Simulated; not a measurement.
# C₃H₉FS₃Zr: single points with varied inputs

Aim: run C₃H₉FS₃Zr under a spread of inputs, and see what each costs and gives.

Program: an electronic-structure code, Gaussian basis. Level of theory: the settings change from run to run. These are calculated values, not measurements.

### Step 1. The relaxed structure

The structure was relaxed beforehand with PBE0-D4 in a triple-zeta def2 set. Zr takes a core potential in def2 sets; no spin-orbit term is included.

SMILES `C[S][Zr]([F])([S]C)[S]C`, 17 atoms, charge 0, spin multiplicity 1.

Atoms are counted from 1 here; the program's logs count them from 0.

Bond lengths: C1–S2 1.825 Å, C1–H9 1.093 Å, C1–H10 1.089 Å, C1–H11 1.089 Å, S2–Zr3 2.416 Å, Zr3–F4 1.906 Å, Zr3–S5 2.411 Å, Zr3–S7 2.419 Å, S5–C6 1.823 Å, C6–H12 1.089 Å, C6–H13 1.089 Å, C6–H14 1.105 Å, S7–C8 1.827 Å, C8–H15 1.089 Å, C8–H16 1.094 Å, C8–H17 1.089 Å. Angles: S2–C1–H9 113.0°, S2–C1–H10 108.8°, S2–C1–H11 108.3°, H9–C1–H10 108.5°, H9–C1–H11 108.3°, H10–C1–H11 109.9°, C1–S2–Zr3 95.6°, S2–Zr3–F4 111.9°, S2–Zr3–S5 113.8°, S2–Zr3–S7 105.0°, F4–Zr3–S5 110.2°, F4–Zr3–S7 107.8°, S5–Zr3–S7 107.6°, Zr3–S5–C6 85.1°, S5–C6–H12 109.4°, S5–C6–H13 109.4°, S5–C6–H14 114.3°, H12–C6–H13 110.7° and more.

Coordinates:

```mol
C3H9FS3Zr
  3D, bonds by distance, orders not assigned

 17 16  0  0  0  0  0  0  0  0999 V2000
    0.7009    2.2733   -2.1631 C   0  0
   -0.6313    2.1239   -0.9249 S   0  0
   -0.2995   -0.2318   -0.5030 Zr  0  0
    0.2110   -1.1727   -2.0800 F   0  0
   -2.1887   -1.3099    0.5371 S   0  0
   -2.2068    0.1387    1.6436 C   0  0
    1.5514   -0.3368    1.0506 S   0  0
    1.6228   -2.1624    1.0143 C   0  0
    1.2409    1.3367   -2.3252 H   0  0
    0.2669    2.5901   -3.1103 H   0  0
    1.4112    3.0207   -1.8132 H   0  0
   -3.1554    0.6622    1.5386 H   0  0
   -2.0610   -0.1903    2.6710 H   0  0
   -1.4120    0.8777    1.4369 H   0  0
    1.2136   -2.5604    1.9414 H   0  0
    1.0706   -2.5994    0.1768 H   0  0
    2.6657   -2.4595    0.9094 H   0  0
  1  2  8  0
  2  3  8  0
  3  4  8  0
  3  5  8  0
  5  6  8  0
  3  7  8  0
  7  8  8  0
  1  9  8  0
  1 10  8  0
  1 11  8  0
  6 12  8  0
  6 13  8  0
  6 14  8  0
  8 15  8  0
  8 16  8  0
  8 17  8  0
M  END
```

### Step 2. B2PLYP/def2-SVPD

Set apart from the defaults: density fitting with def2-universal-jkfit.

The input, in.yaml:

```yaml
crystal:
  periodic: [false, false, false]
  atoms:
    - {symbol: C, position_ang: [0.700890, 2.273269, -2.163113]}
    - {symbol: S, position_ang: [-0.631322, 2.123923, -0.924900]}
    - {symbol: Zr, position_ang: [-0.299541, -0.231849, -0.503022]}
    - {symbol: F, position_ang: [0.211010, -1.172655, -2.079982]}
    - {symbol: S, position_ang: [-2.188745, -1.309942, 0.537112]}
    - {symbol: C, position_ang: [-2.206776, 0.138693, 1.643613]}
    - {symbol: S, position_ang: [1.551362, -0.336814, 1.050584]}
    - {symbol: C, position_ang: [1.622821, -2.162373, 1.014294]}
    - {symbol: H, position_ang: [1.240860, 1.336697, -2.325234]}
    - {symbol: H, position_ang: [0.266933, 2.590093, -3.110260]}
    - {symbol: H, position_ang: [1.411159, 3.020707, -1.813170]}
    - {symbol: H, position_ang: [-3.155428, 0.662180, 1.538610]}
    - {symbol: H, position_ang: [-2.060961, -0.190315, 2.670963]}
    - {symbol: H, position_ang: [-1.412042, 0.877694, 1.436885]}
    - {symbol: H, position_ang: [1.213570, -2.560386, 1.941402]}
    - {symbol: H, position_ang: [1.070552, -2.599394, 0.176829]}
    - {symbol: H, position_ang: [2.665658, -2.459526, 0.909379]}
basis:
  gaussian: {orbitals: def2-SVPD, fitting: {mean_field: def2-universal-jkfit}}
hamiltonian: {xc: {name: B2PLYP}}
output: {forces: true}
```

Run with:

```sh
> dft run in.yaml --threads 5 --pin off --events-out ev --progress --plain --max-ram 66560MiB --backend cpu
```

Standard output, shortened:

```text
Functional definition: B2PLYP
  name "B2PLYP"
  cite "Grimme, J. Chem. Phys. 124, 034108 (2006) doi:10.1063/1.2148954"
  cite "Becke, Phys. Rev. A 38, 3098 (1988) doi:10.1103/PhysRevA.38.3098"
  cite "Lee, Yang & Parr, Phys. Rev. B 37, 785 (1988) doi:10.1103/PhysRevB.37.785"
[...]
1103 factors; integrals over basis functions are off by at most 2.3e-1 eV
[...]
mean field -39721.05508086 eV, -1459.7218503233 hartree, gradient 2.8e-6 eV, S^2 0.000000; 0 other end points of the search recorded, 0 dependent functions left out
19 core orbitals not correlated: weight in the atoms' cores, before any rotation towards them, 1.000 or more for the frozen orbitals, at most 0.000 for the correlated occupied ones
reference -39721.05533074 eV, -1459.7218595063 hartree; 29, 29 occupied and 222, 222 virtual orbitals, 1103 factors
second order -46.02968213 eV of doubles, -0.00000000 eV of singles
[...]
Total energy: -39733.48334491 eV, -1460.1785806032 hartree
Atom 0 at     0.700890     2.273269    -2.163113 Å, force     0.110330     0.036100    -0.128826 eV/Å
Atom 1 at    -0.631322     2.123923    -0.924900 Å, force    -0.359196     0.224338     0.247948 eV/Å
Atom 2 at    -0.299541    -0.231849    -0.503022 Å, force    -0.122338     0.215550     0.272856 eV/Å
Atom 3 at     0.211010    -1.172655    -2.079982 Å, force     0.164899    -0.323925    -0.529514 eV/Å
Atom 4 at    -2.188745    -1.309942     0.537112 Å, force    -0.229045    -0.510335    -0.182339 eV/Å
Atom 5 at    -2.206776     0.138693     1.643613 Å, force    -0.001361     0.185071     0.129187 eV/Å
Atom 6 at     1.551362    -0.336814     1.050584 Å, force     0.210392     0.439814     0.188871 eV/Å
Atom 7 at     1.622821    -2.162373     1.014294 Å, force     0.041970    -0.163892    -0.002895 eV/Å
Atom 8 at     1.240860     1.336697    -2.325234 Å, force     0.120303    -0.185277    -0.042177 eV/Å
Atom 9 at     0.266933     2.590093    -3.110260 Å, force    -0.065282     0.062375    -0.212773 eV/Å
Atom 10 at     1.411159     3.020707    -1.813170 Å, force     0.170503     0.152338     0.054976 eV/Å
Atom 11 at    -3.155428     0.662180     1.538610 Å, force    -0.186135     0.126062    -0.000283 eV/Å
Atom 12 at    -2.060961    -0.190315     2.670963 Å, force     0.032845    -0.040677     0.223510 eV/Å
Atom 13 at    -1.412042     0.877694     1.436885 Å, force     0.106687     0.093367    -0.028300 eV/Å
Atom 14 at     1.213570    -2.560386     1.941402 Å, force    -0.088346    -0.116634     0.196195 eV/Å
Atom 15 at     1.070552    -2.599394     0.176829 Å, force    -0.106453    -0.106747    -0.162494 eV/Å
Atom 16 at     2.665658    -2.459526     0.909379 Å, force     0.200226    -0.087528    -0.023941 eV/Å
Dipole moment:     0.070253     0.082205     0.088973 e Å
```

Run time: 23 s. Hardware: 5 threads of AMD EPYC 7R13, shared host.

Largest force 0.642 eV/Å, dipole 0.67 D.

### Step 3. BLYP/def2-SVPD

Options: unrestricted orbitals.

Edit in.yaml of step 2 so:

```diff
@@ -21,4 +21,5 @@
 basis:
-  gaussian: {orbitals: def2-SVPD, fitting: {mean_field: def2-universal-jkfit}}
-hamiltonian: {xc: {name: B2PLYP}}
+  gaussian: {orbitals: def2-SVPD}
+magnetization: {spin_polarized: true, initial_magnetization: 0}
+hamiltonian: {xc: {name: BLYP}}
 output: {forces: true}
```

Same command.

Standard output, shortened:

```text
Functional definition: BLYP
  name "BLYP"
  cite "Becke, Phys. Rev. A 38, 3098 (1988) doi:10.1103/PhysRevA.38.3098"
  cite "Lee, Yang & Parr, Phys. Rev. B 37, 785 (1988) doi:10.1103/PhysRevB.37.785"
[...]
2356 factors; their error is unknown
[...]
mean field -39749.85223649 eV, -1460.7801262734 hartree, gradient 2.2e-5 eV, S^2 0.000000; 0 other end points of the search recorded, 0 dependent functions left out
[...]
reference -39749.85275898 eV, -1460.7801454747 hartree; 48, 48 occupied and 222, 222 virtual orbitals, 2356 factors
Total energy: -39749.85275898 eV, -1460.7801454747 hartree
Atom 0 at     0.700890     2.273269    -2.163113 Å, force     0.147441     0.062069    -0.176615 eV/Å
Atom 1 at    -0.631322     2.123923    -0.924900 Å, force    -0.617030     0.452993     0.399029 eV/Å
Atom 2 at    -0.299541    -0.231849    -0.503022 Å, force    -0.183950     0.258627     0.306240 eV/Å
[...]
Atom 7 at     1.622821    -2.162373     1.014294 Å, force     0.085452    -0.234353     0.014481 eV/Å
Atom 8 at     1.240860     1.336697    -2.325234 Å, force     0.254291    -0.366793    -0.093209 eV/Å
Atom 9 at     0.266933     2.590093    -3.110260 Å, force    -0.160410     0.148949    -0.460403 eV/Å
Atom 10 at     1.411159     3.020707    -1.813170 Å, force     0.360088     0.343308     0.123048 eV/Å
Atom 11 at    -3.155428     0.662180     1.538610 Å, force    -0.416262     0.270290    -0.012345 eV/Å
Atom 12 at    -2.060961    -0.190315     2.670963 Å, force     0.064755    -0.102857     0.489146 eV/Å
Atom 13 at    -1.412042     0.877694     1.436885 Å, force     0.241330     0.261479    -0.041492 eV/Å
Atom 14 at     1.213570    -2.560386     1.941402 Å, force    -0.181250    -0.237261     0.424998 eV/Å
Atom 15 at     1.070552    -2.599394     0.176829 Å, force    -0.211939    -0.224568    -0.327040 eV/Å
Atom 16 at     2.665658    -2.459526     0.909379 Å, force     0.460066    -0.181561    -0.047644 eV/Å
Dipole moment:     0.070197     0.084597     0.083923 e Å
```

Wall time 11 s (5 threads of AMD EPYC 7R13, shared host).

Largest force 1.029 eV/Å, dipole 0.66 D, ⟨S²⟩ 0.000.

### Step 4. B3LYP5/def2-mTZVP

Options: coordinates scaled by 0.96.

The input, in.yaml:

```yaml
crystal:
  periodic: [false, false, false]
  atoms:
    - {symbol: C, position_ang: [0.672854, 2.182338, -2.076589]}
    - {symbol: S, position_ang: [-0.606069, 2.038966, -0.887904]}
    - {symbol: Zr, position_ang: [-0.287559, -0.222575, -0.482901]}
    - {symbol: F, position_ang: [0.202569, -1.125748, -1.996783]}
    - {symbol: S, position_ang: [-2.101195, -1.257545, 0.515627]}
    - {symbol: C, position_ang: [-2.118505, 0.133146, 1.577868]}
    - {symbol: S, position_ang: [1.489308, -0.323342, 1.008560]}
    - {symbol: C, position_ang: [1.557908, -2.075878, 0.973722]}
    - {symbol: H, position_ang: [1.191226, 1.283229, -2.232224]}
    - {symbol: H, position_ang: [0.256255, 2.486489, -2.985850]}
    - {symbol: H, position_ang: [1.354713, 2.899878, -1.740643]}
    - {symbol: H, position_ang: [-3.029211, 0.635693, 1.477066]}
    - {symbol: H, position_ang: [-1.978523, -0.182702, 2.564125]}
    - {symbol: H, position_ang: [-1.355560, 0.842586, 1.379410]}
    - {symbol: H, position_ang: [1.165027, -2.457971, 1.863746]}
    - {symbol: H, position_ang: [1.027730, -2.495419, 0.169756]}
    - {symbol: H, position_ang: [2.559032, -2.361145, 0.873004]}
basis:
  gaussian: {orbitals: def2-mTZVP}
hamiltonian: {xc: {name: B3LYP5}}
output: {forces: true}
```

Same command.

Standard output, shortened:

```text
Functional definition: B3LYP5
  name "B3LYP5"
  cite "Stephens, Devlin, Chabalowski & Frisch, J. Phys. Chem. 98, 11623 (1994) doi:10.1021/j100096a001"
  cite "Becke, Phys. Rev. A 38, 3098 (1988) doi:10.1103/PhysRevA.38.3098"
  cite "Lee, Yang & Parr, Phys. Rev. B 37, 785 (1988) doi:10.1103/PhysRevB.37.785"
  cite "Vosko, Wilk & Nusair, Can. J. Phys. 58, 1200 (1980) doi:10.1139/p80-159"
[...]
1963 factors; integrals over basis functions are off by at most 1.2e-3 eV
[...]
mean field -39760.64886209 eV, -1461.1768949462 hartree, gradient 5.0e-5 eV, S^2 0.000000; 0 other end points of the search recorded, 0 dependent functions left out
[...]
reference -39760.64923992 eV, -1461.1769088312 hartree; 48, 48 occupied and 154, 154 virtual orbitals, 1963 factors
Total energy: -39760.64923992 eV, -1461.1769088312 hartree
[...]
Atom 7 at     1.557908    -2.075878     0.973722 Å, force     0.082579    -0.391686     0.006327 eV/Å
Atom 8 at     1.191226     1.283229    -2.232224 Å, force     0.898116    -1.288335    -0.350439 eV/Å
Atom 9 at     0.256255     2.486489    -2.985850 Å, force    -0.503023     0.505529    -1.514853 eV/Å
Atom 10 at     1.354713     2.899878    -1.740643 Å, force     1.165858     1.130618     0.388555 eV/Å
Atom 11 at    -3.029211     0.635693     1.477066 Å, force    -1.414471     0.886373    -0.033036 eV/Å
Atom 12 at    -1.978523    -0.182702     2.564125 Å, force     0.178632    -0.359666     1.622767 eV/Å
Atom 13 at    -1.355560     0.842586     1.379410 Å, force     0.946588     1.070559    -0.090709 eV/Å
Atom 14 at     1.165027    -2.457971     1.863746 Å, force    -0.579952    -0.759793     1.375812 eV/Å
Atom 15 at     1.027730    -2.495419     0.169756 Å, force    -0.747028    -0.800988    -1.170289 eV/Å
Atom 16 at     2.559032    -2.361145     0.873004 Å, force     1.550050    -0.617438    -0.138015 eV/Å
Dipole moment:     0.088852     0.070692     0.065903 e Å
```

Run time: 6.5 s. Hardware: 5 threads of AMD EPYC 7R13, shared host.

Largest force 3.335 eV/Å, dipole 0.63 D.

### Step 5. PBE0/def2-mTZVPP

This run has unrestricted orbitals.

The input, in.yaml:

```yaml
crystal:
  periodic: [false, false, false]
  atoms:
    - {symbol: C, position_ang: [0.700890, 2.273269, -2.163113]}
    - {symbol: S, position_ang: [-0.631322, 2.123923, -0.924900]}
    - {symbol: Zr, position_ang: [-0.299541, -0.231849, -0.503022]}
    - {symbol: F, position_ang: [0.211010, -1.172655, -2.079982]}
    - {symbol: S, position_ang: [-2.188745, -1.309942, 0.537112]}
    - {symbol: C, position_ang: [-2.206776, 0.138693, 1.643613]}
    - {symbol: S, position_ang: [1.551362, -0.336814, 1.050584]}
    - {symbol: C, position_ang: [1.622821, -2.162373, 1.014294]}
    - {symbol: H, position_ang: [1.240860, 1.336697, -2.325234]}
    - {symbol: H, position_ang: [0.266933, 2.590093, -3.110260]}
    - {symbol: H, position_ang: [1.411159, 3.020707, -1.813170]}
    - {symbol: H, position_ang: [-3.155428, 0.662180, 1.538610]}
    - {symbol: H, position_ang: [-2.060961, -0.190315, 2.670963]}
    - {symbol: H, position_ang: [-1.412042, 0.877694, 1.436885]}
    - {symbol: H, position_ang: [1.213570, -2.560386, 1.941402]}
    - {symbol: H, position_ang: [1.070552, -2.599394, 0.176829]}
    - {symbol: H, position_ang: [2.665658, -2.459526, 0.909379]}
basis:
  gaussian: {orbitals: def2-mTZVPP}
magnetization: {spin_polarized: true, initial_magnetization: 0}
hamiltonian: {xc: {name: PBE0}}
output: {forces: true}
```

Same command.

Standard output, shortened:

```text
Functional definition: PBE0
  name "PBE0"
  cite "Adamo & Barone, J. Chem. Phys. 110, 6158 (1999) doi:10.1063/1.478522"
  cite "Perdew, Burke & Ernzerhof, Phys. Rev. Lett. 77, 3865 (1996) doi:10.1103/PhysRevLett.77.3865"
  parent pbe
[...]
2287 factors; integrals over basis functions are off by at most 1.2e-3 eV
[...]
mean field -39751.94326828 eV, -1460.8569702745 hartree, gradient 2.6e-5 eV, S^2 0.000000; 0 other end points of the search recorded, 0 dependent functions left out
[...]
reference -39751.94331785 eV, -1460.8569720959 hartree; 48, 48 occupied and 192, 192 virtual orbitals, 2287 factors
Total energy: -39751.94331785 eV, -1460.8569720959 hartree
Atom 0 at     0.700890     2.273269    -2.163113 Å, force     0.159322     0.051596    -0.160445 eV/Å
Atom 1 at    -0.631322     2.123923    -0.924900 Å, force    -0.191236     0.145389     0.119756 eV/Å
[...]
Atom 7 at     1.622821    -2.162373     1.014294 Å, force     0.047228    -0.230796     0.016071 eV/Å
Atom 8 at     1.240860     1.336697    -2.325234 Å, force     0.013348    -0.012285    -0.009684 eV/Å
Atom 9 at     0.266933     2.590093    -3.110260 Å, force    -0.003532     0.007919    -0.027267 eV/Å
Atom 10 at     1.411159     3.020707    -1.813170 Å, force     0.021950     0.018544    -0.000558 eV/Å
Atom 11 at    -3.155428     0.662180     1.538610 Å, force    -0.026698     0.015024     0.001954 eV/Å
Atom 12 at    -2.060961    -0.190315     2.670963 Å, force     0.001630    -0.000810     0.031410 eV/Å
Atom 13 at    -1.412042     0.877694     1.436885 Å, force     0.000299     0.013672     0.022671 eV/Å
Atom 14 at     1.213570    -2.560386     1.941402 Å, force    -0.009555    -0.016643     0.022919 eV/Å
Atom 15 at     1.070552    -2.599394     0.176829 Å, force    -0.003230    -0.015567    -0.013715 eV/Å
Atom 16 at     2.665658    -2.459526     0.909379 Å, force     0.024768    -0.015622    -0.001010 eV/Å
Dipole moment:     0.080051     0.079575     0.087721 e Å
```

Wall time 13 s (5 threads of AMD EPYC 7R13, shared host); peak memory 1.3 GiB.

Largest force 0.353 eV/Å, dipole 0.69 D, ⟨S²⟩ 0.000.

[end of part 1 of 2]
